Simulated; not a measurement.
# Ca: energies, forces and stress near the listed structure, part 2 of 2

A set of self-consistent runs on Ca under further strains and shifts, swapped elements, other functionals, to map its energy surface near the listed cell.

DFT PBE, scalar-relativistic, plane waves, PAW.

## Step 5: One element swapped, cell strained: Ca → Sr, first probe

The change: Sr takes all sites of Ca, and lengths are scaled by 1.065 as a first guess of the size; strain xx, yy, zz, yz, xz, xy = -2.7, -2.7, -2.7, +0.0, +0.0, +0.0 %.

input.yaml reads:

```yaml
crystal:
  lattice:
    - [0.0, 2.8936380527, 2.8936380527]
    - [2.8936380527, 0.0, 2.8936380527]
    - [2.8936380527, 2.8936380527, 0.0]
  atoms:
    - { symbol: Sr, position: [0.0, 0.0, 0.0] }
basis:
  ecutwfc: 420
kpoints:
  mp_grid: { grid: [6, 6, 6] }
hamiltonian:
  xc: pbe
scf:
  occupations: { method: gaussian, width: 0.1 }
output:
  forces: true
  stress: true
  eigenvalues: true
```

Launch:

```
> dft run input.yaml --threads 1 --pin off --max-ram 1331MiB --backend cpu --events-out ev --progress --plain --runs-dir out
```

The program printed:

```text
[... 29 lines left out ...]
SCF 1 converged in 6 iterations: F = -3544.168267 eV  dr2 = 8.72e-9
SCF converged after 6 iterations
Free energy (F): -3544.168267 eV
Harris-Foulkes:  -3544.168267 eV  (|F-HF|=4.12e-9)
Internal energy: -3544.155490 eV  (E = F + TS)
E sigma→0 (E₀):  -3544.161879 eV
Entropy (-TS):   -0.012777 eV (-12.777 meV/atom)
Fermi energy:    6.029582 eV
--- Per-component energies (eV) ---
  E_band       = -125.152965
  E_kinetic    = 242.766649
  E_local      = -735.712163  (includes V_loc(G=0)·N_el)
  E_nonlocal   = 202.923263
  E_hartree    = 182.803631
  E_xc         = -171.810662
  E_vxc        = -160.038036  (∫ρ·V_xc dr)
  E_paw        = -2694.733614  (= ΣΔE_a)
  E_vpaw       = -40.698389  (= ΣTr[D̂ρ^β])
  E_aug_tail   = -0.000001  (compensation charges beyond the density's cutoff)
  E_ewald      = -570.392593
  E_smearing   = -0.012777  (= −TS)
  E_closure    = 0.000000  (closes the sum)
  Σ components = -3544.168267   (vs F -3544.168267, Δ=0.00e0)
--- Forces (eV/Å), atoms counted from 1 ---
  atom   1  Sr    -0.00000000    -0.00000000     0.00000000
  max |Σ_I F_I| component: 7.81e-32 eV/Å
--- Stress (GPa, compression-positive) ---
        1.874226      -0.000000      -0.000000
        0.000000       1.874226      -0.000000
       -0.000000       0.000000       1.874226
  P = ⅓ Tr σ = 1.8742 GPa (18.742 kbar)
--- Band table (eV; the first three rows and the last of 16) ---
  k-point 0: bands = ["-30.3477", "-12.2076", "-12.2076", "-12.2076", "2.1662", "8.4862", "8.4862", "8.4862", "10.1690"]
  k-point 1: bands = ["-30.3414", "-12.2868", "-12.2179", "-12.2179", "2.6584", "7.8286", "8.6631", "8.6631", "9.9580"]
  k-point 2: bands = ["-30.3287", "-12.4400", "-12.2383", "-12.2383", "3.8835", "6.8344", "8.5010", "8.5010", "10.5552"]
  k-point 15: bands = ["-30.3140", "-12.4513", "-12.3627", "-12.3204", "5.7251", "6.4537", "7.0006", "9.1053", "11.7344"]
```

Run time: 3.8 s. Hardware: 1 thread of an x86-64 CPU, shared host; peak memory 0.29 GiB.

## Step 6: One element swapped, cell strained: Ca → Sr

Edit input.yaml of step 5 so:

```diff
@@ -10,3 +10,3 @@
 kpoints:
-  mp_grid: { grid: [6, 6, 6] }
+  mp_grid: { grid: [12, 12, 12] }
 hamiltonian:
```

Launch:

```
> dft run input.yaml --threads 1 --pin off --max-ram 1331MiB --backend cpu --events-out ev --progress --plain --runs-dir out
```

The program printed:

```text
Warning: RAYON_NUM_THREADS=1 ignored (pool sized by the plan → 1); use --threads N
[... 2 set-up lines as earlier in the session ...]
Pseudopotential: Sr, paw, valence charge 10, recommended cutoff 420 eV (normal), Sr.paw
[... 5 set-up lines as earlier in the session ...]
Crystal: 1 atoms, lattice volume = 48.458 Å³
Basis set: ecut = 420 eV, 941 PW (Γ), exchange–correlation on 60×60×60 points (8 copies of the dense FFT grid, shifted against one another)
Bands: 9, of which v1, the nominal top of the filled ones, is band 5 counted from 1 (4 counted from 0)
[... 1 set-up line as earlier in the session ...]
Space group: Fm-3m (ITA 225), of the structure as read, at distance tolerance 3.6e-5 Å
k-points: 72 of 1728
Non-local potential: Sr, projectors of the file, l = 0: 3, l = 1: 2, l = 2: 2
[... 1 set-up line as earlier in the session ...]
PAW one-centre angular grid: Sr, 110 points (default); XC on 64 Gauss nodes
[... 3 set-up lines as earlier in the session ...]
SCF iter   1: F=—  HF=-3544.191567 eV  |F-HF|=—  |Δ(HF+E_count)|=         —  Δρ=1.24e-3  dr2=1.12e-3  ethr=1.77e-3  ⟨swp⟩=6.3  Hψ=5677  notcnv=0
preconditioner: auto → none  [metal: Δε(μ)=0.045 eV  Ē_g=3.709 eV  σ=0.100 eV  W_gap=0.24  n_scr=8 (ndim 8)  ℏωp=7.5 eV  f_vac=0.000  D(μ)=0.89/eV (n_scr^D=0)  sad-step TF]
SCF iter   2: F=—  HF=-3544.192220 eV  |F-HF|=—  |Δ(HF+E_count)|=   6.53e-4  Δρ=8.01e-4  dr2=5.46e-4  ethr=1.12e-5  ⟨swp⟩=2.2  Hψ=1502  notcnv=0
SCF iter   3: F=—  HF=-3544.192294 eV  |F-HF|=—  |Δ(HF+E_count)|=   7.40e-5  Δρ=2.65e-4  dr2=5.01e-5  ethr=5.46e-6  ⟨swp⟩=1.0  Hψ=648  notcnv=0
SCF iter   4: F=—  HF=-3544.192279 eV  |F-HF|=—  |Δ(HF+E_count)|=   1.53e-5  Δρ=1.37e-4  dr2=4.01e-6  ethr=5.01e-7  ⟨swp⟩=2.3  Hψ=926  notcnv=0
SCF iter   5: F=—  HF=-3544.192280 eV  |F-HF|=—  |Δ(HF+E_count)|=   1.45e-6  Δρ=3.21e-5  dr2=1.69e-7  ethr=4.01e-8  ⟨swp⟩=3.0  Hψ=1018  notcnv=0
SCF iter   6: F=-3544.192280 eV  HF=-3544.192280 eV  |F-HF|=7.58e-9  |Δ(HF+E_count)|=   4.81e-8  Δρ=9.57e-6  dr2=1.85e-8  ethr=1.00e-9  ⟨swp⟩=6.3  Hψ=3530  notcnv=0
SCF 1 converged in 6 iterations: F = -3544.192280 eV  dr2 = 1.85e-8
SCF converged after 6 iterations
Free energy (F): -3544.192280 eV
Harris-Foulkes:  -3544.192280 eV  (|F-HF|=7.58e-9)
Internal energy: -3544.187812 eV  (E = F + TS)
E sigma→0 (E₀):  -3544.190046 eV
Entropy (-TS):   -0.004468 eV (-4.468 meV/atom)
Fermi energy:    6.017342 eV
--- Per-component energies (eV) ---
  E_band       = -125.223319
  E_kinetic    = 242.652597
  E_local      = -735.628159  (includes V_loc(G=0)·N_el)
  E_nonlocal   = 202.950708
  E_hartree    = 182.759281
  E_xc         = -171.793512
  E_vxc        = -160.016621  (∫ρ·V_xc dr)
  E_paw        = -2694.736135  (= ΣΔE_a)
  E_vpaw       = -40.698372  (= ΣTr[D̂ρ^β])
  E_aug_tail   = -0.000001  (compensation charges beyond the density's cutoff)
  E_ewald      = -570.392593
  E_smearing   = -0.004468  (= −TS)
  E_closure    = 0.000000  (closes the sum)
  Σ components = -3544.192280   (vs F -3544.192280, Δ=0.00e0)
--- Forces (eV/Å), atoms counted from 1 ---
  atom   1  Sr    -0.00000000    -0.00000000    -0.00000000
  max |Σ_I F_I| component: 1.36e-31 eV/Å
--- Stress (GPa, compression-positive) ---
        1.764588      -0.000000       0.000000
        0.000000       1.764588      -0.000000
        0.000000       0.000000       1.764588
  P = ⅓ Tr σ = 1.7646 GPa (17.646 kbar)
--- Band table (eV; the first three rows and the last of 72) ---
  k-point 0: bands = ["-30.3530", "-12.2124", "-12.2124", "-12.2124", "2.1667", "8.4844", "8.4844", "8.4844", "10.1654"]
  k-point 1: bands = ["-30.3513", "-12.2338", "-12.2151", "-12.2151", "2.2935", "8.2856", "8.5446", "8.5446", "10.0788"]
  k-point 2: bands = ["-30.3467", "-12.2915", "-12.2226", "-12.2226", "2.6590", "7.8276", "8.6612", "8.6612", "9.9547"]
  k-point 71: bands = ["-30.3193", "-12.4119", "-12.4119", "-12.3260", "5.9807", "6.7059", "6.7059", "8.5497", "11.7329"]
```

Wall time 6.5 s (1 thread of an x86-64 CPU, shared host); peak memory 0.32 GiB.

## Step 7: Changed: occupations.width 0.2

Edit input.yaml of step 6 so:

```diff
@@ -14,6 +14,6 @@
 scf:
-  occupations: { method: gaussian, width: 0.1 }
+  occupations: { method: gaussian, width: 0.2 }
 output:
   forces: true
+  eigenvalues: true
   stress: true
-  eigenvalues: true
```

Launch:

```
> dft run input.yaml --threads 1 --pin off --max-ram 1331MiB --backend cpu --events-out ev --progress --plain --runs-dir out
```

The program printed:

```text
Warning: RAYON_NUM_THREADS=1 ignored (pool sized by the plan → 1); use --threads N
[... 8 set-up lines as earlier in the session ...]
Crystal: 1 atoms, lattice volume = 48.458 Å³
Basis set: ecut = 420 eV, 941 PW (Γ), exchange–correlation on 60×60×60 points (8 copies of the dense FFT grid, shifted against one another)
Bands: 9, of which v1, the nominal top of the filled ones, is band 5 counted from 1 (4 counted from 0)
[... 2 set-up lines as earlier in the session ...]
k-points: 72 of 1728
[... 6 set-up lines as earlier in the session ...]
SCF iter   1: F=—  HF=-3544.199266 eV  |F-HF|=—  |Δ(HF+E_count)|=         —  Δρ=1.11e-3  dr2=8.69e-4  ethr=1.77e-3  ⟨swp⟩=6.2  Hψ=5512  notcnv=0
preconditioner: auto → none  [metal: Δε(μ)=0.045 eV  Ē_g=3.709 eV  σ=0.200 eV  W_gap=0.13  n_scr=8 (ndim 8)  ℏωp=7.5 eV  f_vac=0.000  D(μ)=1.11/eV (n_scr^D=8)  sad-step TF]
SCF iter   2: F=—  HF=-3544.199990 eV  |F-HF|=—  |Δ(HF+E_count)|=   7.23e-4  Δρ=7.07e-4  dr2=4.18e-4  ethr=8.69e-6  ⟨swp⟩=2.4  Hψ=1570  notcnv=0
SCF iter   3: F=—  HF=-3544.200073 eV  |F-HF|=—  |Δ(HF+E_count)|=   8.26e-5  Δρ=2.42e-4  dr2=4.07e-5  ethr=4.18e-6  ⟨swp⟩=1.0  Hψ=648  notcnv=0
SCF iter   4: F=—  HF=-3544.200058 eV  |F-HF|=—  |Δ(HF+E_count)|=   1.48e-5  Δρ=1.30e-4  dr2=3.84e-6  ethr=4.07e-7  ⟨swp⟩=2.3  Hψ=954  notcnv=0
SCF iter   5: F=—  HF=-3544.200059 eV  |F-HF|=—  |Δ(HF+E_count)|=   1.18e-6  Δρ=2.53e-5  dr2=1.07e-7  ethr=3.84e-8  ⟨swp⟩=2.9  Hψ=1021  notcnv=0
SCF iter   6: F=-3544.200059 eV  HF=-3544.200059 eV  |F-HF|=6.58e-9  |Δ(HF+E_count)|=   2.61e-8  Δρ=8.25e-6  dr2=1.50e-8  ethr=1.00e-9  ⟨swp⟩=6.2  Hψ=3524  notcnv=0
SCF 1 converged in 6 iterations: F = -3544.200059 eV  dr2 = 1.50e-8
SCF converged after 6 iterations
Free energy (F): -3544.200059 eV
Harris-Foulkes:  -3544.200059 eV  (|F-HF|=6.58e-9)
Internal energy: -3544.177715 eV  (E = F + TS)
E sigma→0 (E₀):  -3544.188887 eV
Entropy (-TS):   -0.022344 eV (-22.344 meV/atom)
Fermi energy:    6.008314 eV
--- Per-component energies (eV) ---
  E_band       = -125.205637
  E_kinetic    = 242.681928
  E_local      = -735.655309  (includes V_loc(G=0)·N_el)
  E_nonlocal   = 202.953438
  E_hartree    = 182.769164
  E_xc         = -171.797607
  E_vxc        = -160.021302  (∫ρ·V_xc dr)
  E_paw        = -2694.736735  (= ΣΔE_a)
  E_vpaw       = -40.700706  (= ΣTr[D̂ρ^β])
  E_aug_tail   = -0.000001  (compensation charges beyond the density's cutoff)
  E_ewald      = -570.392593
  E_smearing   = -0.022344  (= −TS)
  E_closure    = -0.000000  (closes the sum)
  Σ components = -3544.200059   (vs F -3544.200059, Δ=0.00e0)
--- Forces (eV/Å), atoms counted from 1 ---
  atom   1  Sr    -0.00000000    -0.00000000     0.00000000
  max |Σ_I F_I| component: 1.48e-31 eV/Å
--- Stress (GPa, compression-positive) ---
        1.822716       0.000000       0.000000
        0.000000       1.822716       0.000000
        0.000000      -0.000000       1.822716
  P = ⅓ Tr σ = 1.8227 GPa (18.227 kbar)
--- Band table (eV; the first three rows and the last of 72) ---
  k-point 0: bands = ["-30.3519", "-12.2114", "-12.2114", "-12.2114", "2.1663", "8.4845", "8.4845", "8.4845", "10.1664"]
  k-point 1: bands = ["-30.3502", "-12.2327", "-12.2141", "-12.2141", "2.2931", "8.2857", "8.5448", "8.5448", "10.0798"]
  k-point 2: bands = ["-30.3455", "-12.2905", "-12.2216", "-12.2216", "2.6585", "7.8275", "8.6614", "8.6614", "9.9556"]
  k-point 71: bands = ["-30.3182", "-12.4109", "-12.4109", "-12.3250", "5.9806", "6.7056", "6.7056", "8.5500", "11.7336"]
```

Run time: 4.8 s. Hardware: 1 thread of an x86-64 CPU, shared host; peak memory 0.32 GiB.

| run | ending | energy change | pressure (GPa) | gap (eV) | force (eV/Å) | cycles | time |
| --- | --- | --- | --- | --- | --- | --- | --- |
| step 6 | converged | 0 | 1.8 | 0.00 | 0.00 | 6 | 6.5 s |
| variant | converged | +1.2 meV/atom (σ→0) | 1.8 | 0.00 | 0.00 | 6 | 4.8 s |

Changing the smearing moves the energy by +1.2 meV/atom (σ→0 values).

## Step 8: Functional and cell changed: PBEsol

What differs from the listed cell: strain xx, yy, zz, yz, xz, xy = +1.4, +1.4, +1.4, +0.0, +0.0, +0.0 %.

input.yaml reads:

```yaml
crystal:
  lattice:
    - [0.0, 2.832704076, 2.832704076]
    - [2.832704076, 0.0, 2.832704076]
    - [2.832704076, 2.832704076, 0.0]
  atoms:
    - { symbol: Ca, position: [0.0, 0.0, 0.0] }
basis:
  ecutwfc: 420
kpoints:
  mp_grid: { grid: [14, 14, 14] }
hamiltonian:
  xc: pbesol
scf:
  occupations: { method: gaussian, width: 0.1 }
output:
  forces: true
  stress: true
  eigenvalues: true
  populations: true
```

Launch:

```
> dft run input.yaml --threads 1 --pin off --max-ram 1331MiB --backend cpu --events-out ev --progress --plain --runs-dir out
```

The program printed:

```text
Warning: RAYON_NUM_THREADS=1 ignored (pool sized by the plan → 1); use --threads N
[... 3 set-up lines as earlier in the session ...]
Functional definition: PBEsol
  exchange = pbesol_x
  correlation = pbesol_c
Crystal: 1 atoms, lattice volume = 45.460 Å³
Basis set: ecut = 420 eV, 893 PW (Γ), exchange–correlation on 54×54×54 points (8 copies of the dense FFT grid, shifted against one another)
Bands: 9, of which v1, the nominal top of the filled ones, is band 5 counted from 1 (4 counted from 0)
[... 2 set-up lines as earlier in the session ...]
k-points: 104 of 2744
[... 6 set-up lines as earlier in the session ...]
Functional: x = pbesol(κ = 0.804, μ = 0.12345679012345678), c = pbesol(β = 0.046)
SCF iter   1: F=—  HF=-1793.708687 eV  |F-HF|=—  |Δ(HF+E_count)|=         —  Δρ=2.03e-3  dr2=1.97e-3  ethr=1.77e-3  ⟨swp⟩=5.7  Hψ=7575  notcnv=0
preconditioner: auto → none  [metal: Δε(μ)=0.015 eV  Ē_g=3.428 eV  σ=0.100 eV  W_gap=0.08  n_scr=8 (ndim 8)  ℏωp=7.8 eV  f_vac=0.000  D(μ)=1.35/eV (n_scr^D=14)  sad-step TF]
SCF iter   2: F=—  HF=-1793.708252 eV  |F-HF|=—  |Δ(HF+E_count)|=   4.35e-4  Δρ=9.43e-4  dr2=4.66e-4  ethr=1.97e-5  ⟨swp⟩=2.1  Hψ=2144  notcnv=0
SCF iter   3: F=—  HF=-1793.708086 eV  |F-HF|=—  |Δ(HF+E_count)|=   1.66e-4  Δρ=1.44e-4  dr2=9.57e-6  ethr=4.66e-6  ⟨swp⟩=2.7  Hψ=1477  notcnv=0
SCF iter   4: F=—  HF=-1793.708083 eV  |F-HF|=—  |Δ(HF+E_count)|=   3.43e-6  Δρ=2.56e-5  dr2=6.79e-7  ethr=9.57e-8  ⟨swp⟩=2.2  Hψ=1138  notcnv=0
iter 5 did not close the SCF: its close was put off for the readings that it lacked (scf_convergence_deferred on its scf_iter line)
SCF iter   5: F=-1793.708083 eV  HF=-1793.708083 eV  |F-HF|=3.77e-8  |Δ(HF+E_count)|=   2.86e-7  Δρ=7.56e-6  dr2=6.17e-8  ethr=6.79e-9  ⟨swp⟩=2.3  Hψ=1322  notcnv=0
SCF iter   6: F=-1793.708083 eV  HF=-1793.708083 eV  |F-HF|=2.27e-13  |Δ(HF+E_count)|=   2.44e-8  Δρ=5.17e-7  dr2=3.53e-11  ethr=6.17e-10  ⟨swp⟩=2.1  Hψ=3324  notcnv=0
the search or the solves at the SCF's close seem to have found levels that the self-consistency loop had missed (the run counts 1). By its estimate they hold under 1e-12 electrons; where the run keeps them, the occupations were computed again with them
SCF 1 converged in 6 iterations: F = -1793.708083 eV  dr2 = 3.53e-11
SCF converged after 6 iterations
Free energy (F): -1793.708083 eV
Harris-Foulkes:  -1793.708083 eV  (|F-HF|=2.27e-13)
Internal energy: -1793.701227 eV  (E = F + TS)
E sigma→0 (E₀):  -1793.704655 eV
Entropy (-TS):   -0.006856 eV (-6.856 meV/atom)
Fermi energy:    4.372082 eV
--- Per-component energies (eV) ---
  E_band       = -181.374551
  E_kinetic    = 274.391364
  E_local      = -871.294584  (includes V_loc(G=0)·N_el)
  E_nonlocal   = 64.559281
  E_hartree    = 291.664864
  E_xc         = -133.817199
  E_vxc        = -167.619480  (∫ρ·V_xc dr)
  E_paw        = -836.661498  (= ΣΔE_a)
  E_vpaw       = -64.740823  (= ΣTr[D̂ρ^β])
  E_aug_tail   = -0.000006  (compensation charges beyond the density's cutoff)
  E_ewald      = -582.662243
  E_core_change = 0.118794  (= ΣΔE_core)
  E_smearing   = -0.006856  (= −TS)
  E_closure    = -0.000000  (closes the sum)
  Σ components = -1793.708083   (vs F -1793.708083, Δ=0.00e0)
--- Forces (eV/Å), atoms counted from 1 ---
  atom   1  Ca     0.00000000     0.00000000     0.00000000
  max |Σ_I F_I| component: 6.98e-32 eV/Å
--- Stress (GPa, compression-positive) ---
       -1.695278       0.000000       0.000000
        0.000000      -1.695278      -0.000000
        0.000000      -0.000000      -1.695278
  P = ⅓ Tr σ = -1.6953 GPa (-16.953 kbar)
--- Band table (eV; the first three rows and the last of 104) ---
  k-point 0: bands = ["-37.6567", "-18.6568", "-18.6568", "-18.6568", "0.4794", "6.6007", "6.6007", "6.6007", "7.5844"]
  k-point 1: bands = ["-37.6563", "-18.6621", "-18.6576", "-18.6576", "0.5615", "6.5137", "6.6317", "6.6317", "7.5579"]
  k-point 2: bands = ["-37.6549", "-18.6770", "-18.6597", "-18.6597", "0.8041", "6.2765", "6.7023", "6.7023", "7.5103"]
  k-point 103: bands = ["-37.6439", "-18.7332", "-18.7197", "-18.6968", "4.5718", "5.0101", "5.0587", "6.8282", "8.3802"]
--- Löwdin populations: 1 site ---
  site symbol       q [e]
     0     Ca      9.4965
  spilling = 0.050353 (of n_electrons = 10.000000)
```

Run time: 7.3 s. Hardware: 1 thread of an x86-64 CPU, shared host; peak memory 0.34 GiB.

Site by site:

| atom | Löwdin electrons |
| --- | --- |
| Ca1 | 9.50 |

The Löwdin counts miss 0.50 of the 10 electrons, which the atomic orbitals do not span, so they are no charges.

## Step 9: Changing settings: mp_grid.grid [21, 21, 21]

Edit input.yaml of step 8 so:

```diff
@@ -10,3 +10,3 @@
 kpoints:
-  mp_grid: { grid: [14, 14, 14] }
+  mp_grid: { grid: [21, 21, 21] }
 hamiltonian:
@@ -17,4 +17,3 @@
   forces: true
+  eigenvalues: true
   stress: true
-  eigenvalues: true
-  populations: true
```

Launch:

```
> dft run input.yaml --threads 1 --pin off --max-ram 1331MiB --backend cpu --events-out ev --progress --plain --runs-dir out
```

The program printed:

```text
Warning: RAYON_NUM_THREADS=1 ignored (pool sized by the plan → 1); use --threads N
[... 6 set-up lines as earlier in the session ...]
Crystal: 1 atoms, lattice volume = 45.460 Å³
Basis set: ecut = 420 eV, 893 PW (Γ), exchange–correlation on 54×54×54 points (8 copies of the dense FFT grid, shifted against one another)
Bands: 9, of which v1, the nominal top of the filled ones, is band 5 counted from 1 (4 counted from 0)
[... 2 set-up lines as earlier in the session ...]
k-points: 286 of 9261
[... 7 set-up lines as earlier in the session ...]
SCF iter   1: F=—  HF=-1793.708224 eV  |F-HF|=—  |Δ(HF+E_count)|=         —  Δρ=2.03e-3  dr2=1.96e-3  ethr=1.77e-3  ⟨swp⟩=5.8  Hψ=20972  notcnv=0
preconditioner: auto → none  [metal: Δε(μ)=0.010 eV  Ē_g=3.435 eV  σ=0.100 eV  W_gap=0.06  n_scr=8 (ndim 8)  ℏωp=7.8 eV  f_vac=0.000  D(μ)=1.38/eV (n_scr^D=14)  sad-step TF]
SCF iter   2: F=—  HF=-1793.707779 eV  |F-HF|=—  |Δ(HF+E_count)|=   4.45e-4  Δρ=9.34e-4  dr2=4.53e-4  ethr=1.96e-5  ⟨swp⟩=2.1  Hψ=5911  notcnv=0
SCF iter   3: F=—  HF=-1793.707619 eV  |F-HF|=—  |Δ(HF+E_count)|=   1.60e-4  Δρ=1.45e-4  dr2=9.81e-6  ethr=4.53e-6  ⟨swp⟩=2.7  Hψ=4003  notcnv=0
SCF iter   4: F=—  HF=-1793.707615 eV  |F-HF|=—  |Δ(HF+E_count)|=   3.76e-6  Δρ=2.76e-5  dr2=7.53e-7  ethr=9.81e-8  ⟨swp⟩=2.7  Hψ=3714  notcnv=0
iter 5 did not close the SCF: its close was put off for the readings that it lacked (scf_convergence_deferred on its scf_iter line)
SCF iter   5: F=-1793.707615 eV  HF=-1793.707615 eV  |F-HF|=4.17e-8  |Δ(HF+E_count)|=   3.23e-7  Δρ=7.82e-6  dr2=6.55e-8  ethr=7.53e-9  ⟨swp⟩=2.5  Hψ=3884  notcnv=0
SCF iter   6: F=-1793.707615 eV  HF=-1793.707615 eV  |F-HF|=9.78e-12  |Δ(HF+E_count)|=   2.70e-8  Δρ=3.91e-7  dr2=4.17e-11  ethr=6.55e-10  ⟨swp⟩=2.0  Hψ=9195  notcnv=0
SCF 1 converged in 6 iterations: F = -1793.707615 eV  dr2 = 4.17e-11
SCF converged after 6 iterations
Free energy (F): -1793.707615 eV
Harris-Foulkes:  -1793.707615 eV  (|F-HF|=9.78e-12)
Internal energy: -1793.700631 eV  (E = F + TS)
E sigma→0 (E₀):  -1793.704123 eV
Entropy (-TS):   -0.006984 eV (-6.984 meV/atom)
Fermi energy:    4.374370 eV
--- Per-component energies (eV) ---
  E_band       = -181.368262
  E_kinetic    = 274.394640
  E_local      = -871.302904  (includes V_loc(G=0)·N_el)
  E_nonlocal   = 64.559462
  E_hartree    = 291.670765
  E_xc         = -133.817483
  E_vxc        = -167.619873  (∫ρ·V_xc dr)
  E_paw        = -836.661657  (= ΣΔE_a)
  E_vpaw       = -64.740937  (= ΣTr[D̂ρ^β])
  E_aug_tail   = -0.000006  (compensation charges beyond the density's cutoff)
  E_ewald      = -582.662243
  E_core_change = 0.118794  (= ΣΔE_core)
  E_smearing   = -0.006984  (= −TS)
  E_closure    = -0.000000  (closes the sum)
  Σ components = -1793.707615   (vs F -1793.707615, Δ=0.00e0)
--- Forces (eV/Å), atoms counted from 1 ---
  atom   1  Ca     0.00000000     0.00000000     0.00000000
  max |Σ_I F_I| component: 9.86e-32 eV/Å
--- Stress (GPa, compression-positive) ---
       -1.697621       0.000000       0.000000
       -0.000000      -1.697621       0.000000
        0.000000      -0.000000      -1.697621
  P = ⅓ Tr σ = -1.6976 GPa (-16.976 kbar)
--- Band table (eV; the first three rows and the last of 286) ---
  k-point 0: bands = ["-37.6560", "-18.6561", "-18.6561", "-18.6561", "0.4794", "6.6011", "6.6011", "6.6011", "7.5849"]
  k-point 1: bands = ["-37.6558", "-18.6585", "-18.6565", "-18.6565", "0.5160", "6.5619", "6.6153", "6.6153", "7.5725"]
  k-point 2: bands = ["-37.6552", "-18.6655", "-18.6574", "-18.6574", "0.6250", "6.4494", "6.6537", "6.6537", "7.5414"]
  k-point 285: bands = ["-37.6432", "-18.7284", "-18.7233", "-18.6956", "4.5836", "5.0270", "5.0412", "6.7781", "8.3529"]
```

Run time: 15 s. Hardware: 1 thread of an x86-64 CPU, shared host; peak memory 0.41 GiB.

| run | ending | energy change | pressure (GPa) | gap (eV) | force (eV/Å) | cycles | time |
| --- | --- | --- | --- | --- | --- | --- | --- |
| step 8 | converged | 0 | -1.7 | 0.00 | 0.00 | 6 | 7.3 s |
| variant | converged | +0.5 meV/atom | -1.7 | 0.00 | 0.00 | 6 | 15 s |

Changing the k-point mesh hardly moves the energy: +0.5 meV/atom. Cost: 15 s against 7.3 s.

## Step 10: All points side by side

This closing draws on all 2 parts.

```
step                                          case  energy (meV/atom)  pressure (GPa)  largest force (eV/Å)  gap on the mesh (eV)
   2  another functional, on a distorted cell: LDA                n/a            -3.4                  0.00                  0.00
   3               a change within the space group               +0.0             1.0                  0.00                  0.00
   6   one element swapped, cell strained: Ca → Sr                n/a             1.8                  0.00                  0.00
   8           functional and cell changed: PBEsol                n/a            -1.7                  0.00                  0.00
```

Energies are counted from step 3, with the smearing taken to zero. Other atoms or functionals have another zero of energy (n/a). A gap of 0.00 means none on the mesh at this level.
